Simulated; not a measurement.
# The first electron to leave Cd

Cd stands in [Kr] 4d10 5s2. From which sub-shell is an electron easiest to take? Each removal is a run of its own. The parent's configuration is the lowest that an earlier search found at this level.

The numbers are computed with a radial shooting solver on a logarithmic mesh, Libxc functionals (scalar-relativistic Kohn-Sham, BLYP, spin-polarised, spherical densities, finite nucleus; open shells are filled with parallel spins first), except any that are marked as measured or tabulated.

2 further runs of the same task are left out: 2 set aside as unsound or not needed.

### Step 1. Starting point

| Property | Result |
| --- | --- |
| element | cadmium (Z = 48) |
| charge | 0 |
| electrons | 48 |
| configuration | [Kr] 4d10 5s2 |
| nuclear rms radius | 4.6087 fm |

The outer shells:

Cd
```
[Kr] core
4d [↑↓][↑↓][↑↓][↑↓][↑↓]
5s [↑↓]
```

### Step 2. The parent, Cd

The run's settings:

```text
Z 48
configuration [Kr] 4d10 5s2
relativity scalar-relativistic
functional b88,lyp
spin polarised
nucleus finite rms 4.6087 fm
c 137.035999084
```

### Step 3. Remove 5s: [Kr] 4d10 5s1

Settings, as their differences from step 2:

```diff
@@ -1,3 +1,3 @@
 Z 48
-configuration [Kr] 4d10 5s2
+configuration [Kr] 4d10 5s1
 relativity scalar-relativistic
```

### Step 4. Remove 4d: [Kr] 4d9 5s2

Settings, as their differences from step 3:

```diff
@@ -1,3 +1,3 @@
 Z 48
-configuration [Kr] 4d10 5s1
+configuration [Kr] 4d9 5s2
 relativity scalar-relativistic
```

### Step 5. Remove 4p: [Ar] 3d10 4s2 4p5 4d10 5s2

Settings, as their differences from step 4:

```diff
@@ -1,3 +1,3 @@
 Z 48
-configuration [Kr] 4d9 5s2
+configuration [Ar] 3d10 4s2 4p5 4d10 5s2
 relativity scalar-relativistic
```

### Step 6. Remove 4s: [Ar] 3d10 4s1 4p6 4d10 5s2

The run's settings:

```text
Z 48
configuration [Ar] 3d10 4s1 4p6 4d10 5s2
relativity scalar-relativistic
functional b88,lyp
spin polarised
nucleus finite rms 4.6087 fm
c 137.035999084
```

### Step 7. Ion rearranged (move 5s to 5p after a removal): [Kr] 4d10 5p1

The run's settings:

```text
Z 48
configuration [Kr] 4d10 5p1
relativity scalar-relativistic
functional b88,lyp
spin polarised
nucleus finite rms 4.6087 fm
c 137.035999084
```

What does the calculation give? Wanted: for each run, case; final configuration; Δ-SCF; −ε of the level emptied.

**Answer**, as computed:

```
                                          case         final configuration  Δ-SCF (eV)  −ε of the level emptied (eV)
                                     remove 5s               [Kr] 4d10 5s1       9.146                         5.650
ion rearranged (move 5s to 5p after a removal)               [Kr] 4d10 5p1      14.965                             -
                                     remove 4d                [Kr] 4d9 5s2      17.614                        11.567
                                     remove 4p  [Ar] 3d10 4s2 4p5 4d10 5s2      73.719                        66.780
                                     remove 4s  [Ar] 3d10 4s1 4p6 4d10 5s2      112.99                        105.74
```

In words: The 5s electron leaves first, at 9.146 eV; the next cheapest, 4d, costs 17.614 eV. 5s is also the highest occupied level of the parent. NIST lists 8.994 eV (measured), between the same two configurations. 

**Sources of the measured values.**

From NIST: ionisation energy of Cd 8.99382 eV.

Timing: 6 timed runs behind this took 0.3 to 5.5 s of wall time each (median 0.3 s), on one thread (processor not recorded).
